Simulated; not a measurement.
# ZrSe3: where the electrons are, part 3 of 4

For ZrSe3 at its listed geometry, this session asks how the density differs from that of free atoms, which states sit where, where a hole goes, where an added electron goes, how the density follows a moved atom, how compression changes the bonding charge and how the functional moves the density.

DFT PBE, scalar-relativistic, plane waves, PAW. The steps go on from the part before.

## Step 6: Adding 0.2 electron a cell

A uniform background keeps the cell neutral, and the atoms stay fixed.

Contents of input.yaml:

```yaml
crystal:
  lattice:
    - [5.4109, 0.0, 0.0]
    - [0.0, 3.7488, 0.0]
    - [-1.2294209091, 0.0, 9.3636349901]
  atoms:
    - { symbol: Zr, position: [0.285, 0.25, 0.656] }
    - { symbol: Zr, position: [0.715, 0.75, 0.344] }
    - { symbol: Se, position: [0.762, 0.25, 0.554] }
    - { symbol: Se, position: [0.238, 0.75, 0.446] }
    - { symbol: Se, position: [0.456, 0.25, 0.174] }
    - { symbol: Se, position: [0.544, 0.75, 0.826] }
    - { symbol: Se, position: [0.888, 0.25, 0.169] }
    - { symbol: Se, position: [0.112, 0.75, 0.831] }
total_charge: -0.2
basis:
  ecutwfc: 500
  fft_grid_basis: typed
kpoints:
  mp_grid: { grid: [6, 8, 4] }
hamiltonian:
  xc: pbe
  pseudopotentials: { kind: paw }
scf:
  occupations: { method: gaussian, width: 0.05 }
output:
  forces: true
  stress: true
  eigenvalues: true
  bader: true
  write_density: true
  volumetric_format: npy
```

Run with:

```console
$ dft run input.yaml --threads 2 --pin off --max-ram 4096MiB --backend cpu --events-out ev --progress --plain --runs-dir out
```

The program printed:

```text
Warning: RAYON_NUM_THREADS=2 ignored (pool sized by the plan → 2); use --threads N
Engine: dft, aarch64-unknown-linux-gnu
Pseudopotentials: kind: paw
Pseudopotential: Zr, paw, valence charge 12, recommended cutoff 420 eV (normal), Zr.paw
Pseudopotential: Se, paw, valence charge 16, recommended cutoff 420 eV (normal), Se.paw
Functional definition: PBE
  parameter kappa = 0.804
  parameter beta = 0.06672455060314922
  exchange = pbe_x(kappa = kappa, mu = beta*pi^2/3)
  correlation = pbe_c(beta = beta)
Crystal: 8 atoms, lattice volume = 189.936 Å³
Basis set: ecut = 500 eV, 4769 PW (Γ), exchange–correlation on 80×60×144 points (8 copies of the dense FFT grid, shifted against one another)
Bands: 73, of which v1, the nominal top of the filled ones, is band 60 counted from 1 (59 counted from 0)
Symmetry: 4 space group operations
Space group: P21/m (ITA 11), of the structure as read, at distance tolerance 5.7e-5 Å
k-points: 70 of 192
Non-local potential: Zr, projectors of the file, l = 0: 3, l = 1: 2, l = 2: 2, l = 3: 2
Non-local potential: Se, projectors of the file, l = 0: 2, l = 1: 2, l = 2: 3, l = 3: 1
PAW form: soft (Blöchl's): semilocal exchange-correlation on the pseudo side does not see the compensation charge
PAW one-centre angular grid: Zr, 590 points (default); XC on 64 Gauss nodes
PAW one-centre angular grid: Se, 590 points (default); XC on 64 Gauss nodes
Initial density: superposition of atomic densities (neutral atoms scaled as one to the charged cell's electrons: chi_scale 0, normalization atom), corrected by the library's trained network
Initial wavefunctions: pseudopotential atomic-orbital guess
Functional: x = pbe(κ = 0.804, μ = 0.2195149727645171), c = pbe(β = 0.06672455060314922)
SCF iter   1: F=—  HF=-41188.608014 eV  |F-HF|=—  |Δ(HF+E_count)|=         —  Δρ=5.82e-3  dr2=5.52e-2  ethr=1.77e-3  ⟨swp⟩=5.5  Hψ=18444  notcnv=0  defer=58
preconditioner: auto → LDOS  [insulator: Δε(μ)=0.069 eV  Ē_g=8.799 eV  σ=0.050 eV  W_gap=0.67  n_scr=52 (ndim 8)  ℏωp=17.9 eV  f_vac=0.062  D(μ)=0.90/eV (n_scr^D=2)  ε∞_Penn≈5.1  β→1.0]
SCF iter   2: F=—  HF=-41188.605453 eV  |F-HF|=—  |Δ(HF+E_count)|=   2.56e-3  Δρ=3.11e-3  dr2=3.38e-2  ethr=4.59e-5  ⟨swp⟩=2.0  Hψ=10432  notcnv=0  defer=418
SCF iter   3: F=—  HF=-41188.594605 eV  |F-HF|=—  |Δ(HF+E_count)|=   1.08e-2  Δρ=1.09e-3  dr2=4.69e-3  ethr=2.82e-5  ⟨swp⟩=2.0  Hψ=7844  notcnv=0  defer=278
automatic band count: iteration 3 solves 71 bands in place of 73: the levels show a gap, and the empty bands left out lie too high to hold charge; the band table lists the bands solved (type scf.n_extra_bands for more)
SCF iter   4: F=—  HF=-41188.593810 eV  |F-HF|=—  |Δ(HF+E_count)|=   7.95e-4  Δρ=4.55e-4  dr2=1.40e-3  ethr=3.90e-6  ⟨swp⟩=2.0  Hψ=6647  notcnv=0  defer=278
SCF iter   5: F=—  HF=-41188.593584 eV  |F-HF|=—  |Δ(HF+E_count)|=   2.26e-4  Δρ=1.16e-4  dr2=2.80e-5  ethr=1.17e-6  ⟨swp⟩=2.0  Hψ=5866  notcnv=0  defer=278
SCF iter   6: F=—  HF=-41188.593671 eV  |F-HF|=—  |Δ(HF+E_count)|=   8.66e-5  Δρ=5.17e-5  dr2=1.71e-5  ethr=2.33e-8  ⟨swp⟩=2.0  Hψ=8670  notcnv=0  defer=278
SCF iter   7: F=—  HF=-41188.593671 eV  |F-HF|=—  |Δ(HF+E_count)|=   7.13e-7  Δρ=1.98e-5  dr2=4.91e-7  ethr=1.42e-8  ⟨swp⟩=2.0  Hψ=5838  notcnv=0  defer=278
SCF iter   8: F=-41188.593672 eV  HF=-41188.593672 eV  |F-HF|=1.05e-7  |Δ(HF+E_count)|=   8.93e-7  Δρ=6.71e-6  dr2=5.60e-8  ethr=8.32e-11  ⟨swp⟩=8.3  Hψ=18541  notcnv=0
SCF 1 converged in 8 iterations: F = -41188.593672 eV  dr2 = 5.60e-8
SCF converged after 8 iterations
Free energy (F): -41188.593672 eV
Harris-Foulkes:  -41188.593672 eV  (|F-HF|=1.05e-7)
Internal energy: -41188.592585 eV  (E = F + TS)
E sigma→0 (E₀):  -41188.593129 eV
Entropy (-TS):   -0.001087 eV (-0.136 meV/atom)
Fermi energy:    10.108013 eV
--- Per-component energies (eV) ---
  E_band       = -2451.145733
  E_kinetic    = 1384.922347
  E_local      = -16413.480457  (includes V_loc(G=0)·N_el)
  E_nonlocal   = -3416.042780
  E_hartree    = 7909.172911
  E_xc         = -954.988007
  E_vxc        = -979.383217  (∫ρ·V_xc dr)
  E_paw        = -17374.764725  (= ΣΔE_a)
  E_vpaw       = 1154.489667  (= ΣTr[D̂ρ^β])
  E_aug_tail   = -0.001234  (compensation charges beyond the density's cutoff)
  E_ewald      = -12323.410640
  E_smearing   = -0.001087  (= −TS)
  E_closure    = -0.000000  (closes the sum)
  E_deformation_potential = -3.184189  (in the stress; not in F)
  Σ components = -41188.593672   (vs F -41188.593672, Δ=0.00e0)
--- Forces (eV/Å), atoms counted from 1 ---
  atom   1  Zr     0.00746849    -0.00000000     0.14264313
  atom   2  Zr    -0.00746849     0.00000000    -0.14264313
  atom   3  Se     0.02803383    -0.00000000     0.18870305
  atom   4  Se    -0.02803383     0.00000000    -0.18870305
  atom   5  Se    -0.78284989     0.00000000    -0.10205391
  atom   6  Se     0.78284989    -0.00000000     0.10205391
  atom   7  Se     0.82649420     0.00000000    -0.10412105
  atom   8  Se    -0.82649420    -0.00000000     0.10412105
  max |Σ_I F_I| component: 2.22e-16 eV/Å
--- Stress (GPa, compression-positive) ---
        4.183706      -0.000000       0.032193
       -0.000000       1.929869      -0.000000
        0.032193      -0.000000       2.869318
  P = ⅓ Tr σ = 2.9943 GPa (29.943 kbar)
--- Band table (eV; the first three rows and the last of 70) ---
  k-point 0: bands = ["-39.4741", "-39.4735", "-38.1867", "-38.1867", "-38.0939", "-38.0939", "-38.0929", "-38.0928", "-38.0855", "-38.0854", "-38.0560", "-38.0560", "-38.0470", "-38.0469", "-37.9028", "-37.9026", "-37.8997", "-37.8997", "-37.8771", "-37.8770", "-37.8742", "-37.8742", "-37.3218", "-37.3204", "-37.3175", "-37.3173", "-37.3101", "-37.3078", "-37.3069", "-37.3065", "-37.3008", "-37.3004", "-17.6097", "-17.5812", "-17.4982", "-17.4917", "-17.4427", "-17.4249", "-5.2773", "-4.9481", "-3.3361", "-2.3140", "-1.4239", "-1.4021", "3.6715", "4.0395", "4.9558", "5.0674", "5.3069", "6.4489", "6.6150", "7.0893", "7.5784", "8.5097", "8.7739", "8.9050", "8.9087", "9.0233", "9.4565", "9.5557", "10.3044", "10.6775", "12.2759", "12.4766", "12.6573", "12.7721", "13.1030", "13.1614", "13.1771", "13.8223", "14.1150"]
  k-point 1: bands = ["-39.4741", "-39.4735", "-38.1867", "-38.1867", "-38.0939", "-38.0939", "-38.0929", "-38.0928", "-38.0855", "-38.0854", "-38.0560", "-38.0560", "-38.0470", "-38.0469", "-37.9028", "-37.9026", "-37.8997", "-37.8997", "-37.8771", "-37.8770", "-37.8742", "-37.8742", "-37.3218", "-37.3204", "-37.3175", "-37.3173", "-37.3101", "-37.3078", "-37.3069", "-37.3065", "-37.3008", "-37.3004", "-17.6096", "-17.5812", "-17.4982", "-17.4917", "-17.4427", "-17.4249", "-5.2389", "-4.9998", "-3.3177", "-2.3139", "-1.4246", "-1.4015", "3.7061", "4.0268", "4.5110", "5.0734", "5.8986", "6.4476", "6.6016", "7.1167", "7.6184", "8.4555", "8.5707", "8.8764", "8.9097", "9.0177", "9.4386", "9.5091", "10.1937", "10.7919", "12.2908", "12.4442", "12.6669", "12.7830", "13.0343", "13.1416", "13.1824", "14.0103", "14.2850"]
  k-point 2: bands = ["-39.4741", "-39.4735", "-38.1867", "-38.1867", "-38.0939", "-38.0939", "-38.0929", "-38.0928", "-38.0855", "-38.0854", "-38.0560", "-38.0560", "-38.0470", "-38.0469", "-37.9028", "-37.9026", "-37.8997", "-37.8997", "-37.8771", "-37.8770", "-37.8742", "-37.8742", "-37.3218", "-37.3204", "-37.3175", "-37.3173", "-37.3101", "-37.3078", "-37.3069", "-37.3065", "-37.3008", "-37.3004", "-17.6096", "-17.5813", "-17.4982", "-17.4917", "-17.4427", "-17.4249", "-5.1683", "-5.0833", "-3.2996", "-2.3139", "-1.4252", "-1.4009", "3.7686", "3.9792", "4.2975", "5.0734", "6.3064", "6.4462", "6.5891", "7.2199", "7.6589", "8.0756", "8.5495", "8.8714", "8.9151", "9.0113", "9.4255", "9.4618", "10.1483", "10.8469", "12.2826", "12.4515", "12.6772", "12.7835", "12.9796", "13.1294", "13.1835", "14.1839", "14.3867"]
  k-point 69: bands = ["-39.4678", "-39.4678", "-38.1822", "-38.1822", "-38.0958", "-38.0958", "-38.0926", "-38.0926", "-38.0863", "-38.0863", "-38.0569", "-38.0569", "-38.0482", "-38.0482", "-37.9019", "-37.9019", "-37.8992", "-37.8992", "-37.8765", "-37.8765", "-37.8737", "-37.8737", "-37.3217", "-37.3217", "-37.3173", "-37.3173", "-37.3089", "-37.3089", "-37.3060", "-37.3060", "-37.3000", "-37.3000", "-17.6587", "-17.6587", "-17.5575", "-17.5575", "-17.4197", "-17.4197", "-4.4775", "-4.4775", "-2.5132", "-2.5132", "-2.0733", "-2.0733", "4.4683", "4.4683", "5.7839", "5.7839", "6.0204", "6.0204", "6.6224", "6.6224", "6.9197", "6.9197", "7.4926", "7.4926", "7.9239", "7.9239", "8.1802", "8.1802", "10.2639", "10.2639", "12.1519", "12.1519", "12.4329", "12.4329", "12.9958", "12.9958", "13.7156", "13.7156", "14.4103"]
--- Bader charges: 8 sites ---
  site symbol  charge [e]  shift [e]
     0     Zr      1.8210     0.0008
     1     Zr      1.8210     0.0008
     2     Se     -0.9847     0.0003
     3     Se     -0.9847     0.0003
     4     Se     -0.4669     0.0002
     5     Se     -0.4669     0.0002
     6     Se     -0.4694     0.0002
     7     Se     -0.4694     0.0002
  estimated error of the sums over rays = 5.5e-4 e
```

Wall time 1.8 min (2 threads of Arm Neoverse N1, shared host); peak memory 1.1 GiB.

Change of density for each electron added.

Density after less before, for each carrier, in a lattice plane of the grid's cell (edges 5.41 and 9.44 Å, at 0.250 of the third edge), which holds Zr and Se.

Values in 10⁻³ per Å³, 12 rows by 6 columns:
```
 1.03  1.87  1.05  2.56  0.84  2.39
 1.70  3.78  2.56  3.89  1.45  2.90
 1.98  7.90  3.95  6.24  1.20  0.84
 1.09 -1.59  3.92  0.53  3.40  5.45
 3.03 16.41 16.48  2.15 11.72  7.75
 2.84  2.82  2.78  3  7.43  7.04
 1.95  1.17  1.29  2.77  7.32  5.86
 3.75  4.61  4.53  3.43  4.58  4.29
16.82 28.93 26.34 -5.51  1  0.42
19.19 39.13 16.69 -3.97 -8.24  2.52
-2.58  8.86 -4.16 35.26 -2.74 35.62
 1.11  1.68  1.45  5.16  1.05  6.06
```
Columns run along the first of these edges and rows up along the second, over one cell in 6 and 12 even steps from the bottom left corner. Atoms in the plane (fractional): Zr at (0.28, 0.66), Se at (0.76, 0.55), Se at (0.46, 0.17), Se at (0.89, 0.17).

*On which atoms does the carrier sit?*

- In space (atomic cells sized by Bader volumes, not orbital character) the change of density that the added electron brings, screening included, divides as Se about 85 % and Zr about 15 %; this need not match the band edge's orbital character.
- Outside the cores it is densest 1.0 Å from a Se nucleus.
- There is almost no counter-flow of charge.

## Step 7: Moving Zr1 by 0.15 Å

The shift is (0.000, 0.000, 0.150) Å; all periodic copies of the atom move with it.

Contents of input.yaml:

```yaml
crystal:
  lattice:
    - [5.4109, 0.0, 0.0]
    - [0.0, 3.7488, 0.0]
    - [-1.2294209091, 0.0, 9.3636349901]
  atoms:
    - { symbol: Zr, position: [0.2886398029, 0.25, 0.6720194198] }
    - { symbol: Zr, position: [0.715, 0.75, 0.344] }
    - { symbol: Se, position: [0.762, 0.25, 0.554] }
    - { symbol: Se, position: [0.238, 0.75, 0.446] }
    - { symbol: Se, position: [0.456, 0.25, 0.174] }
    - { symbol: Se, position: [0.544, 0.75, 0.826] }
    - { symbol: Se, position: [0.888, 0.25, 0.169] }
    - { symbol: Se, position: [0.112, 0.75, 0.831] }
basis:
  ecutwfc: 500
  fft_grid_basis: typed
kpoints:
  mp_grid: { grid: [6, 8, 4] }
hamiltonian:
  xc: pbe
  pseudopotentials: { kind: paw }
scf:
  occupations: { method: gaussian, width: 0.05 }
output:
  forces: true
  stress: true
  eigenvalues: true
  bader: true
  write_density: true
  volumetric_format: npy
```

Run with:

```console
$ dft run input.yaml --threads 2 --pin off --max-ram 4096MiB --backend cpu --events-out ev --progress --plain --runs-dir out
```

The program printed (excerpt; [...] marks lines left out):

```text
Warning: RAYON_NUM_THREADS=2 ignored (pool sized by the plan → 2); use --threads N
[...]
Pseudopotentials: kind: paw
Pseudopotential: Zr, paw, valence charge 12, recommended cutoff 420 eV (normal), Zr.paw
Pseudopotential: Se, paw, valence charge 16, recommended cutoff 420 eV (normal), Se.paw
Functional definition: PBE
[...]
Crystal: 8 atoms, lattice volume = 189.936 Å³
[...]
       -0.009272      -0.000000       2.987915
  P = ⅓ Tr σ = 3.4588 GPa (34.588 kbar)
--- Band table (eV; the first three rows and the last of 70) ---
[...]
--- Bader charges: 8 sites ---
  site symbol  charge [e]  shift [e]
     0     Zr      1.8242     0.0009
     1     Zr      1.8410     0.0008
     2     Se     -0.9491     0.0003
     3     Se     -0.9444     0.0001
     4     Se     -0.4410     0.0002
     5     Se     -0.4453     0.0004
     6     Se     -0.4396     0.0002
     7     Se     -0.4458     0.0004
  estimated error of the sums over rays = 6.4e-4 e
```

Run time: 2.5 min. Hardware: 2 threads of Arm Neoverse N1, shared host; peak memory 1.1 GiB.

Change of the density less the rigid motion of the neutral atom's own density.

About 0.18 e is rearranged in the cell. The largest gain outside the cores, 0.04 e/Å³, lies at the edge of the Zr core regions, and the largest loss, 0.02 e/Å³, at the edge of the Zr core regions.

The force on it changes by 2.32 eV/Å along the move, against it: a stiffness of about 15 eV/Å² for this sublattice shift.

## Step 8: The cell at 94 % of its volume

Fractional coordinates and the k mesh are kept.

Contents of input.yaml:

```yaml
crystal:
  lattice:
    - [5.3004424756, 0.0, 0.0]
    - [0.0, 3.6722724044, 0.0]
    - [-1.2043236443, 0.0, 9.1724867634]
  atoms:
    - { symbol: Zr, position: [0.285, 0.25, 0.656] }
    - { symbol: Zr, position: [0.715, 0.75, 0.344] }
    - { symbol: Se, position: [0.762, 0.25, 0.554] }
    - { symbol: Se, position: [0.238, 0.75, 0.446] }
    - { symbol: Se, position: [0.456, 0.25, 0.174] }
    - { symbol: Se, position: [0.544, 0.75, 0.826] }
    - { symbol: Se, position: [0.888, 0.25, 0.169] }
    - { symbol: Se, position: [0.112, 0.75, 0.831] }
basis:
  ecutwfc: 500
  fft_grid_basis: typed
kpoints:
  mp_grid: { grid: [6, 8, 4] }
hamiltonian:
  xc: pbe
  pseudopotentials: { kind: paw }
scf:
  occupations: { method: gaussian, width: 0.05 }
output:
  forces: true
  stress: true
  eigenvalues: true
  bader: true
  write_density: true
  volumetric_format: npy
  elf: true
```

Run with:

```console
$ dft run input.yaml --threads 2 --pin off --max-ram 4096MiB --backend cpu --events-out ev --progress --plain --runs-dir out
```

The program printed (excerpt; [...] marks lines left out):

```text
Warning: RAYON_NUM_THREADS=2 ignored (pool sized by the plan → 2); use --threads N
[...]
Pseudopotentials: kind: paw
Pseudopotential: Zr, paw, valence charge 12, recommended cutoff 420 eV (normal), Zr.paw
Pseudopotential: Se, paw, valence charge 16, recommended cutoff 420 eV (normal), Se.paw
Functional definition: PBE
[...]
Crystal: 8 atoms, lattice volume = 178.539 Å³
[...]
       -0.061537      -0.000000       8.837182
  P = ⅓ Tr σ = 9.4224 GPa (94.224 kbar)
--- Band table (eV; the first three rows and the last of 70) ---
[...]
--- Bader charges: 8 sites ---
  site symbol  charge [e]  shift [e]
     0     Zr      1.8111     0.0011
     1     Zr      1.8111     0.0011
     2     Se     -0.9567     0.0005
     3     Se     -0.9567     0.0005
     4     Se     -0.4281     0.0003
     5     Se     -0.4282     0.0003
     6     Se     -0.4262     0.0003
     7     Se     -0.4262     0.0003
  estimated error of the sums over rays = 7.2e-4 e
```

Run time: 2.1 min. Hardware: 2 threads of Arm Neoverse N1, shared host; peak memory 1 GiB.

Deformation density at this volume.

Deformation density in a lattice plane of the grid's cell (edges 5.30 and 9.25 Å, at 0.250 of the third edge), which holds Zr and Se.

Ten even steps from '0' (-150.77 × 10⁻³ e/Å³) to '9' (89.02 × 10⁻³ e/Å³):
```
66655555566666
66655555565666
66655556665555
66654456655555
55543345555555
54356534566566
75550655787678
97554567996579
75432357764357
55555555544445
55565555578865
55555555567765
55555556665666
65555567766677
54454467666677
33443445166244
64555644276254
76567985576489
66666776566677
66666666556666
```
Columns run along the first of these edges and rows up along the second, over one cell in 14 and 20 even steps from the bottom left corner. Atoms in the plane (fractional): Zr at (0.28, 0.66), Se at (0.76, 0.55), Se at (0.46, 0.17), Se at (0.89, 0.17).

*Where does charge go when the atoms form this crystal?*

- Se–Se (2.30 Å): Δρ is +0.06 e/Å³ at the midpoint.
- Se–Zr (2.66 Å): Δρ is +0.1 e/Å³ at the midpoint.
- Se–Zr (2.81 Å): Δρ is +0.06 e/Å³ at the midpoint.
- Outside the cores the largest gain is 0.12 e/Å³, 1.0 Å from a Se nucleus, and the largest loss 0.07 e/Å³, at the edge of the Zr core regions.
- In all about 0.21 e an atom is rearranged against the free atoms.
- Bader charges: Zr +1.81 and Se −0.96 to −0.43 e.

(Part 3 of 4 ends here.)
